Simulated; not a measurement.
# An interface of Al on GaAs, part 3 of 3

Aim: for GaAs, strain Al to the base's plane, then build the interface, and read its line-up and energy.

DFT PBE, scalar-relativistic, plane waves, PAW. Earlier steps stand in the parts before.

## Step 7: The substrate alone at its places in the stack

Contents of input.yaml:

```yaml
crystal:
  lattice:
    - [4.0626003623, 0.0, 0.0]
    - [0.0, 5.7453845309, 0.0]
    - [0.0, 0.0, 29.223816788]
  atoms:
    - { symbol: Ga, position: [0.4954393948, 0.4993173713, 0.276957837] }
    - { symbol: As, position: [-0.0045609618, 0.7099359144, 0.2539379672] }
    - { symbol: Ga, position: [-0.0044661459, -0.0772746011, 0.3288219246] }
    - { symbol: As, position: [0.4955580529, 0.1741039641, 0.3311912558] }
    - { symbol: Ga, position: [0.49507749, 0.4328883769, 0.3996345367] }
    - { symbol: As, position: [-0.0045365878, 0.681770978, 0.4010585617] }
    - { symbol: Ga, position: [-0.001910485, -0.1022938075, 0.476448361] }
    - { symbol: As, position: [0.4961675799, 0.1702013806, 0.4679121787] }
basis:
  ecutwfc: 420
kpoints:
  mp_grid: { grid: [9, 6, 1] }
hamiltonian:
  xc: pbe
scf:
  occupations: { method: gaussian, width: 0.1 }
output:
  forces: true
  stress: true
  eigenvalues: true
  write_density: true
  write_potential: true
  elf: true
  volumetric_format: npy
efield:
  axis: 3
  dipole_correction: true
  ramp_width: 0.04
```

On the command line:

```
dft run input.yaml --threads 4 --pin off --max-ram 10240MiB --backend cpu --events-out ev --progress --plain --runs-dir out
```

Log:

```text
[... 34 lines left out ...]
SCF 1 converged in 8 iterations: F = -34556.561212 eV  dr2 = 8.15e-8
  Residual-converged pass: ⟨swp⟩=1.0  Hψ=2016  notcnv=0  max |occ|·‖R‖ = 7.1e-9 eV (tolerance 1.0e-8 eV)  dr2=8.15e-8  dr2_onsite=1.82e-8  max |Δocc| = 3.3e-11
WARN: The output density's exchange-correlation potential varies sharply where the density is thin. Do not read a vacuum level from v_tot or v_xc, or from such a field of the output density. On a cell that repeats whose density bears no net charge and no dipole along the vacuum's axis use v_es (v_loc + v_h of the components); under efield.dipole_correction with no amplitude use v_es + v_field, which holds any external_charges[].barrier, or the levels of the report's work_function block, which leave it out; under a non-zero efield.amplitude the vacuum is tilted and has no level; on a cell that repeats and bears such a dipole with no correction it is tilted too, and efield.dipole_correction with no amplitude gives each side of its ramp a level where efield: is served; in a cell that repeats whose density bears a net charge (total_charge, or a fill off its count) it is curved and has none; of a slab under crystal.periodic whose density bears no net charge use v_es, which has a level on each side, short of where the two are joined; of another it falls or rises all the way out and has none; of a slab beside external_charges read slab_vacuum_level instead, which it has where they leave it neutral. The grid or the basis barely resolves most such structure, and the values can differ between equally converged runs; as a rule a tighter scf.convergence.dr2_threshold does not remove it. Where the density itself ripples (under the LDA too) a higher basis.ecutwfc lessens it. The files hold the spikes' plane waves up to the density's cutoff. Files: v_tot_of_output_density and the like, and their columns of v_z.tsv (output.write_potential); v_xc_of_output_density and the like, and their columns of v_comp_z.tsv (output.write_potential_components). Measured: with its Gaussian average of σ = 0.25 Å subtracted twice, the exchange-correlation potential is over 0.1 eV at 88 of the grid points where the equally averaged density (valence and model cores) is under 1e-3 e/Å³, and 0.275 eV at the most among them, at an averaged density of 9.9e-4 e/Å³. The input density's (outcome.potential() and, of a run that writes arrays, v_tot and v_xc) is over 0.1 eV, so measured, at 428 points of its own thin density, 0.275 eV at the most. See output.write_potential in the manual, Limitations
SCF converged after 8 iterations
Free energy (F): -34556.561212 eV
Harris-Foulkes:  -34556.561212 eV  (|F-HF|=2.48e-7)
Internal energy: -34556.553945 eV  (E = F + TS)
E sigma→0 (E₀):  -34556.557579 eV
Entropy (-TS):   -0.007267 eV (-0.908 meV/atom)
Fermi energy:    -1.245645 eV
Dipole field:    D = 0.001197 V/Å  (p = 0.004513 e·Å, saw-weighted, corrected)
Work function:   Φ+ = 4.6351 eV   Φ− = 4.6700 eV
Levels:          The Fermi level and band energies are counted from a zero that moves with the ramp; work functions are not
--- Per-component energies (eV) ---
  E_band       = -2291.206735
  E_kinetic    = 866.612117
  E_local      = -141873.664632  (includes V_loc(G=0)·N_el)
  E_nonlocal   = -986.827727
  E_hartree    = 70477.394494
  E_xc         = -588.388615
  E_vxc        = -541.847207  (∫ρ·V_xc dr)
  E_paw        = -15292.099918  (= ΣΔE_a)
  E_vpaw       = -710.253333  (= ΣTr[D̂ρ^β])
  E_aug_tail   = -0.000437  (compensation charges beyond the density's cutoff)
  E_efield     = 0.000003  (sawtooth field / dipole correction)
  E_vefield    = -0.006085  (∫n·V_field dr)
  E_ewald      = 52840.420771
  E_smearing   = -0.007267  (= −TS)
  E_closure    = -0.000000  (closes the sum)
  Σ components = -34556.561212   (vs F -34556.561212, Δ=0.00e0)
--- Forces (eV/Å), atoms counted from 1 ---
  atom   1  Ga     0.00022285    -0.13944501    -0.11268050
  atom   2  As     0.00007722     0.00736553     0.13387337
  atom   3  Ga     0.00174279     0.22174277    -0.25735855
  atom   4  As    -0.00132314    -0.02274947    -0.05766779
  atom   5  Ga     0.00830314    -0.45364235    -0.10731604
  atom   6  As    -0.00796263    -0.42335314     0.44063774
  atom   7  Ga    -0.03174871     1.34508948    -1.36102515
  atom   8  As     0.03068923    -0.53497902     1.32150390
  max |Σ_I F_I| component: 3.30e-5 eV/Å
--- Stress (GPa, compression-positive) ---
       -0.467600       0.006153      -0.002925
        0.006153      -0.552636       0.467242
       -0.002925       0.467241       0.019254
  P = ⅓ Tr σ = -0.3337 GPa (-3.337 kbar)
--- Band table (eV; the first three rows and the last of 28) ---
  k-point 0: bands = ["-36.5460", "-36.5381", "-36.5274", "-36.5176", "-36.5117", "-36.5005", "-36.4933", "-36.4870", "-36.4755", "-36.4689", "-36.2341", "-36.2238", "-36.2047", "-36.1858", "-36.1819", "-36.0350", "-36.0317", "-35.9623", "-35.9413", "-35.9258", "-16.2951", "-16.2212", "-16.1775", "-16.1769", "-16.1413", "-16.1249", "-16.1068", "-16.0970", "-16.0938", "-16.0870", "-16.0626", "-16.0553", "-16.0434", "-16.0083", "-15.9796", "-15.9779", "-15.9727", "-15.9296", "-15.9031", "-15.8985", "-13.3712", "-12.4014", "-11.5571", "-11.1674", "-7.6753", "-6.8407", "-5.5725", "-4.3528", "-4.1474", "-3.5606", "-3.4668", "-2.7017", "-2.5496", "-1.7805", "-1.5678", "-1.2788", "-1.0495", "0.2290", "0.5034", "0.9709", "1.2757", "1.8635", "2.2454", "2.8024", "2.9136", "3.0886", "3.4009", "3.5171"]
  k-point 1: bands = ["-36.5460", "-36.5381", "-36.5274", "-36.5176", "-36.5117", "-36.5005", "-36.4933", "-36.4870", "-36.4755", "-36.4689", "-36.2341", "-36.2238", "-36.2047", "-36.1858", "-36.1819", "-36.0350", "-36.0317", "-35.9623", "-35.9413", "-35.9258", "-16.2969", "-16.2213", "-16.1775", "-16.1729", "-16.1406", "-16.1236", "-16.1072", "-16.0972", "-16.0951", "-16.0896", "-16.0627", "-16.0545", "-16.0435", "-16.0074", "-15.9821", "-15.9778", "-15.9735", "-15.9298", "-15.9030", "-15.8983", "-13.2788", "-12.3539", "-11.6776", "-11.2990", "-7.4463", "-6.9733", "-5.7029", "-4.3618", "-4.0205", "-3.4629", "-3.3525", "-2.6555", "-2.5265", "-1.8765", "-1.5374", "-1.4399", "-0.8302", "0.2615", "0.3134", "0.7963", "1.3744", "1.7139", "2.1861", "2.9635", "3.0418", "3.3097", "3.4313", "3.6222"]
  k-point 2: bands = ["-36.5460", "-36.5381", "-36.5274", "-36.5176", "-36.5117", "-36.5005", "-36.4933", "-36.4870", "-36.4755", "-36.4689", "-36.2341", "-36.2238", "-36.2047", "-36.1858", "-36.1819", "-36.0350", "-36.0317", "-35.9623", "-35.9413", "-35.9258", "-16.3003", "-16.2217", "-16.1775", "-16.1644", "-16.1384", "-16.1208", "-16.1101", "-16.0982", "-16.0978", "-16.0934", "-16.0628", "-16.0532", "-16.0437", "-16.0049", "-15.9878", "-15.9777", "-15.9753", "-15.9303", "-15.9027", "-15.8980", "-13.0120", "-12.2750", "-12.0231", "-11.4911", "-7.2598", "-6.8473", "-5.9724", "-4.7964", "-3.5107", "-3.1810", "-2.9740", "-2.5499", "-2.3289", "-2.2214", "-1.6818", "-1.4440", "-1.0495", "0.0871", "0.2846", "0.8730", "1.3136", "1.9513", "2.1263", "2.8297", "3.3331", "3.4307", "3.5973", "3.7062"]
  k-point 27: bands = ["-36.5454", "-36.5384", "-36.5274", "-36.5179", "-36.5112", "-36.5002", "-36.4936", "-36.4869", "-36.4747", "-36.4692", "-36.2332", "-36.2240", "-36.2051", "-36.1858", "-36.1816", "-36.0344", "-36.0320", "-35.9622", "-35.9415", "-35.9254", "-16.2824", "-16.2153", "-16.2022", "-16.1738", "-16.1607", "-16.1390", "-16.0947", "-16.0937", "-16.0869", "-16.0847", "-16.0732", "-16.0565", "-16.0461", "-15.9950", "-15.9897", "-15.9671", "-15.9576", "-15.9514", "-15.9113", "-15.8862", "-12.1341", "-11.7715", "-11.3391", "-10.9137", "-7.5436", "-7.3637", "-7.2169", "-6.6490", "-4.4912", "-4.0856", "-3.8094", "-3.5596", "-3.2149", "-2.9788", "-2.5056", "-1.4628", "-1.0666", "-0.1521", "0.7225", "1.1156", "1.5513", "1.7736", "2.1723", "2.8051", "3.4583", "4.1598", "4.5064", "4.6052"]
```

Run time: 45 s. Hardware: 4 threads of Intel Xeon at 2.70GHz, shared host; peak memory 1.8 GiB.

From the log: work function 4.64 eV (top face), 4.67 eV (bottom face); gap on the mesh 0.05 eV, too small against the smearing to count.

## Step 8: The film alone at its places in the stack

Contents of input.yaml:

```yaml
crystal:
  lattice:
    - [4.0626003623, 0.0, 0.0]
    - [0.0, 5.7453845309, 0.0]
    - [0.0, 0.0, 29.223816788]
  atoms:
    - { symbol: Al, position: [0.5176451034, 0.3242575186, 0.5468687774] }
    - { symbol: Al, position: [0.5218672409, 0.8032181399, 0.5433643359] }
    - { symbol: Al, position: [0.0201259655, 0.5535269531, 0.5927669223] }
    - { symbol: Al, position: [0.0207137701, 0.0508680887, 0.5916833818] }
    - { symbol: Al, position: [0.5203474327, 0.7989028703, 0.6407569116] }
    - { symbol: Al, position: [0.5201864972, 0.2987996265, 0.64263876] }
    - { symbol: Al, position: [0.0201391866, 0.0459812345, 0.691148402] }
    - { symbol: Al, position: [0.020372379, 0.5452680381, 0.6922722013] }
    - { symbol: Al, position: [0.5200048055, 0.2965475011, 0.7377241855] }
    - { symbol: Al, position: [0.5205469042, 0.7940044335, 0.7355492652] }
basis:
  ecutwfc: 420
kpoints:
  mp_grid: { grid: [9, 6, 1] }
hamiltonian:
  xc: pbe
scf:
  occupations: { method: gaussian, width: 0.1 }
output:
  forces: true
  stress: true
  eigenvalues: true
  write_density: true
  write_potential: true
  elf: true
  volumetric_format: npy
efield:
  axis: 3
  dipole_correction: true
  ramp_width: 0.04
```

On the command line:

```
dft run input.yaml --threads 4 --pin off --max-ram 10240MiB --backend cpu --events-out ev --progress --plain --runs-dir out
```

Log:

```text
Warning: RAYON_NUM_THREADS=4 ignored (pool sized by the plan → 4); use --threads N
Engine: dft, x86_64-unknown-linux-gnu
Pseudopotentials: kind: paw
Pseudopotential: Al, paw, valence charge 3, recommended cutoff 420 eV (normal), Al.paw
Functional definition: PBE
  parameter kappa = 0.804
  parameter beta = 0.06672455060314922
  exchange = pbe_x(kappa = kappa, mu = beta*pi^2/3)
  correlation = pbe_c(beta = beta)
Crystal: 10 atoms, lattice volume = 682.119 Å³
Basis set: ecut = 420 eV, 13415 PW (Γ), exchange–correlation on 60×80×400 points (8 copies of the dense FFT grid, shifted against one another)
Bands: 25, of which v1, the nominal top of the filled ones, is band 15 counted from 1 (14 counted from 0)
Symmetry: 1 space group operations
Space group: P1 (ITA 1), of the structure as read, at distance tolerance 8.8e-5 Å
k-points: 28 of 54 (time reversal used)
Non-local potential: Al, projectors of the file, l = 0: 2, l = 1: 2, l = 2: 1
PAW form: soft (Blöchl's): semilocal exchange-correlation on the pseudo side does not see the compensation charge
PAW one-centre angular grid: Al, 110 points (default); XC on 64 Gauss nodes
Initial density: superposition of atomic densities (neutral atoms: chi_scale 0, normalization atom), corrected by the library's trained network
Initial wavefunctions: pseudopotential atomic-orbital guess
Functional: x = pbe(κ = 0.804, μ = 0.2195149727645171), c = pbe(β = 0.06672455060314922)
SCF iter   1: F=—  HF=-5372.189313 eV  |F-HF|=—  |Δ(HF+E_count)|=         —  Δρ=1.08e-3  dr2=1.57e-2  ethr=1.77e-3  p=-0.002 e·Å  D=-4.45e-4 V/Å  ΔV_dip=0.01 eV  dr2_dipole=2.22e-4  V_vac-E_F(+/−)=4.02/4.00 eV  ⟨swp⟩=9.7  Hψ=4766  notcnv=0
efield: sawtooth ramp at fractional position 0.1205 (placed from the atoms, in the widest stretch of the axis that holds none; the zero of the levels goes with the place), width 0.0400; the density the first Hamiltonian is built on has a dipole p = -0.002 e·Å; the dipole correction subtracts the counter field D = -4.45e-4 V/Å, which shifts the + side's vacuum level by +0.01 eV against the − side's; the planar-averaged density in the ramp window peaks in size at 2.5e-7 e/Å³
preconditioner: auto → LDOS  [metal: Δε(μ)=0.057 eV  Ē_g=5.988 eV  σ=0.100 eV  W_gap=0.31  n_scr=46 (ndim 8)  ℏωp=7.8 eV  f_vac=0.637  D(μ)=3.37/eV (n_scr^D=8)  β→1.0]
SCF iter   2: F=—  HF=-5372.189044 eV  |F-HF|=—  |Δ(HF+E_count)|=   2.69e-4  Δρ=2.80e-4  dr2=1.42e-3  ethr=5.24e-5  p=0.000 e·Å  D=1.85e-5 V/Å  ΔV_dip=-0.00 eV  dr2_dipole=6.76e-5  V_vac-E_F(+/−)=3.99/3.99 eV  ⟨swp⟩=2.4  Hψ=1429  notcnv=0  defer=21
SCF iter   3: F=—  HF=-5372.189107 eV  |F-HF|=—  |Δ(HF+E_count)|=   6.33e-5  Δρ=8.92e-5  dr2=1.57e-4  ethr=4.72e-6  p=-0.001 e·Å  D=-3.65e-4 V/Å  ΔV_dip=0.01 eV  dr2_dipole=7.02e-6  V_vac-E_F(+/−)=4.02/4.01 eV  ⟨swp⟩=2.0  Hψ=1006  notcnv=0  defer=21
SCF iter   4: F=—  HF=-5372.189117 eV  |F-HF|=—  |Δ(HF+E_count)|=   9.38e-6  Δρ=1.99e-5  dr2=5.98e-6  ethr=5.24e-7  p=-0.001 e·Å  D=-2.37e-4 V/Å  ΔV_dip=0.01 eV  dr2_dipole=3.52e-8  V_vac-E_F(+/−)=4.01/4.01 eV  ⟨swp⟩=2.4  Hψ=1085  notcnv=0  defer=21
SCF iter   5: F=—  HF=-5372.189179 eV  |F-HF|=—  |Δ(HF+E_count)|=   6.23e-5  Δρ=5.02e-6  dr2=6.63e-7  ethr=1.99e-8  p=-0.001 e·Å  D=-2.71e-4 V/Å  ΔV_dip=0.01 eV  dr2_dipole=5.06e-8  V_vac-E_F(+/−)=4.01/4.01 eV  ⟨swp⟩=2.4  Hψ=1155  notcnv=0  defer=21
SCF iter   6: F=-5372.189180 eV  HF=-5372.189180 eV  |F-HF|=4.78e-8  |Δ(HF+E_count)|=   3.65e-7  Δρ=1.31e-6  dr2=3.22e-8  ethr=3.33e-10  p=-0.001 e·Å  D=-2.53e-4 V/Å  ΔV_dip=0.01 eV  dr2_dipole=5.49e-9  V_vac-E_F(+/−)=4.01/4.01 eV  ⟨swp⟩=23.1  Hψ=6815  notcnv=0
SCF 1 converged in 6 iterations: F = -5372.189180 eV  dr2 = 3.22e-8
WARN: The input density's exchange-correlation potential varies sharply where the density is thin. Do not read a vacuum level from v_tot or v_xc, or from such a field of the output density. On a cell that repeats whose density bears no net charge and no dipole along the vacuum's axis use v_es (v_loc + v_h of the components); under efield.dipole_correction with no amplitude use v_es + v_field, which holds any external_charges[].barrier, or the levels of the report's work_function block, which leave it out; under a non-zero efield.amplitude the vacuum is tilted and has no level; on a cell that repeats and bears such a dipole with no correction it is tilted too, and efield.dipole_correction with no amplitude gives each side of its ramp a level where efield: is served; in a cell that repeats whose density bears a net charge (total_charge, or a fill off its count) it is curved and has none; of a slab under crystal.periodic whose density bears no net charge use v_es, which has a level on each side, short of where the two are joined; of another it falls or rises all the way out and has none; of a slab beside external_charges read slab_vacuum_level instead, which it has where they leave it neutral. The grid or the basis barely resolves most such structure, and the values can differ between equally converged runs; as a rule a tighter scf.convergence.dr2_threshold does not remove it. Where the density itself ripples (under the LDA too) a higher basis.ecutwfc lessens it. The files hold the spikes' plane waves up to the density's cutoff. Files: v_tot and the like, and their columns of v_z.tsv (output.write_potential); v_xc and the like, and their columns of v_comp_z.tsv (output.write_potential_components); where files of the output density stand in their place, no point of their own thin density is over the threshold below, and this is of outcome.potential() and, of a run that writes arrays (npy), the arrays of these names. Measured: with its Gaussian average of σ = 0.25 Å subtracted twice, the exchange-correlation potential is over 0.1 eV at 4 of the grid points where the equally averaged density (valence and model cores) is under 1e-3 e/Å³, and 0.102 eV at the most among them, at an averaged density of 3.5e-8 e/Å³. See output.write_potential in the manual, Limitations
SCF converged after 6 iterations
Free energy (F): -5372.189180 eV
Harris-Foulkes:  -5372.189180 eV  (|F-HF|=4.78e-8)
Internal energy: -5372.170731 eV  (E = F + TS)
E sigma→0 (E₀):  -5372.179955 eV
Entropy (-TS):   -0.018449 eV (-1.845 meV/atom)
Fermi energy:    -1.066814 eV
Dipole field:    D = -0.000307 V/Å  (p = -0.001159 e·Å, saw-weighted, corrected)
Work function:   Φ+ = 4.0139 eV   Φ− = 4.0049 eV
Levels:          The Fermi level and band energies are counted from a zero that moves with the ramp; work functions are not
--- Per-component energies (eV) ---
  E_band       = -153.746922
  E_kinetic    = 213.771362
  E_local      = -9564.100746  (includes V_loc(G=0)·N_el)
  E_nonlocal   = 105.175159
  E_hartree    = 4703.092040
  E_xc         = -389.109525
  E_vxc        = -278.440465  (∫ρ·V_xc dr)
  E_paw        = -4672.975500  (= ΣΔE_a)
  E_vpaw       = -36.341817  (= ΣTr[D̂ρ^β])
  E_aug_tail   = -0.000021  (compensation charges beyond the density's cutoff)
  E_efield     = 0.000000  (sawtooth field / dipole correction)
  E_vefield    = 0.000252  (∫n·V_field dr)
  E_ewald      = 4231.976498
  E_smearing   = -0.018449  (= −TS)
  E_closure    = 0.000000  (closes the sum)
  Σ components = -5372.189180   (vs F -5372.189180, Δ=0.00e0)
--- Forces (eV/Å), atoms counted from 1 ---
  atom   1  Al     0.03663513    -0.43945396     0.04577246
  atom   2  Al    -0.01613528     0.27928161     0.29305968
  atom   3  Al    -0.01175061     0.04983356     0.07277888
  atom   4  Al    -0.01153894     0.06008106    -0.05802593
  atom   5  Al    -0.00111103     0.03070563    -0.05699881
  atom   6  Al     0.00472101    -0.02084823    -0.11205024
  atom   7  Al     0.00227824     0.03182289    -0.03127104
  atom   8  Al    -0.00174840     0.00565432    -0.12747973
  atom   9  Al     0.00349877    -0.05421428    -0.08470418
  atom  10  Al    -0.00485006     0.05713988     0.05897780
  max |Σ_I F_I| component: 5.89e-5 eV/Å
--- Stress (GPa, compression-positive) ---
       -0.751706      -0.001684      -0.005662
       -0.001684      -0.731617       0.073671
       -0.005662       0.073671      -0.305418
  P = ⅓ Tr σ = -0.5962 GPa (-5.962 kbar)
--- Band table (eV; the first three rows and the last of 28) ---
  k-point 0: bands = ["-11.5565", "-9.8828", "-7.2460", "-7.2310", "-7.0634", "-5.7448", "-5.2828", "-4.4048", "-3.4705", "-3.2036", "-2.5356", "-2.1095", "-1.9308", "-1.6925", "-0.4497", "-0.3664", "0.3664", "0.5597", "0.6508", "0.7804", "1.0653", "1.9764", "2.0208", "2.2154", "2.2931"]
  k-point 1: bands = ["-11.4326", "-9.7605", "-8.4876", "-7.1085", "-6.8393", "-5.6116", "-4.3238", "-4.1778", "-3.9700", "-3.3567", "-1.9947", "-1.8181", "-1.6001", "-1.3432", "-1.3216", "-0.6176", "-0.2526", "0.8080", "0.9126", "0.9259", "1.1259", "1.3535", "1.5246", "2.1289", "2.3833"]
  k-point 2: bands = ["-11.0615", "-9.5896", "-9.3869", "-7.9233", "-6.7380", "-5.2949", "-3.9343", "-3.8296", "-3.0155", "-2.7430", "-1.9103", "-1.6628", "-1.6510", "-1.4704", "-1.2533", "-0.1376", "-0.1035", "0.0095", "0.0775", "0.5130", "0.6825", "1.1614", "1.3457", "1.5302", "2.3812"]
  k-point 27: bands = ["-9.7001", "-8.6902", "-8.1219", "-6.9494", "-6.7894", "-5.8061", "-5.5957", "-5.2301", "-4.1660", "-4.1075", "-3.9344", "-3.0263", "-2.9697", "-2.7058", "-2.3981", "-1.3167", "-1.1380", "-0.7538", "-0.2177", "-0.0487", "0.1762", "1.4633", "2.0428", "2.2646", "2.6372"]
```

Run time: 16 s. Hardware: 4 threads of Intel Xeon at 2.70GHz, shared host; peak memory 1.1 GiB.

Read from this run: work function 4.01 eV.

## Step 9: What the interface gives

```
                                    quantity                value
               distance across the interface               1.96 Å
slope of the mean potential in base and film  +0.273, +0.022 eV/Å
 excess energy, interface and two free faces            2.33 J/m²
             work of separation, rigid parts            1.59 J/m²
```

## Step 10: What came out

The summary covers parts 1 to 3.

```
                                                  quantity                                                                           value
                  strain of the film in the plane (xx, yy)                                                                  +0.5 %, +0.5 %
                                 strain energy of the film  -1 meV/atom (negative: the film found a lower structure, or the meshes differ)
excess energy, interface and two free faces (shift (0, 0))                                                                       2.33 J/m²
            work of separation, rigid parts (shift (0, 0))                                                                       1.59 J/m²
```

**Reading.** The mean potential slopes too steeply across these thin layers for an offset or barrier to be read. Against the base's bulk and the strained film's bulk the cell costs 2.33 J/m² for the interface and two free faces. Pulling the frozen parts apart takes 1.59 J/m². Gaps are read on the k points sampled, so a crossing between them can be missed.
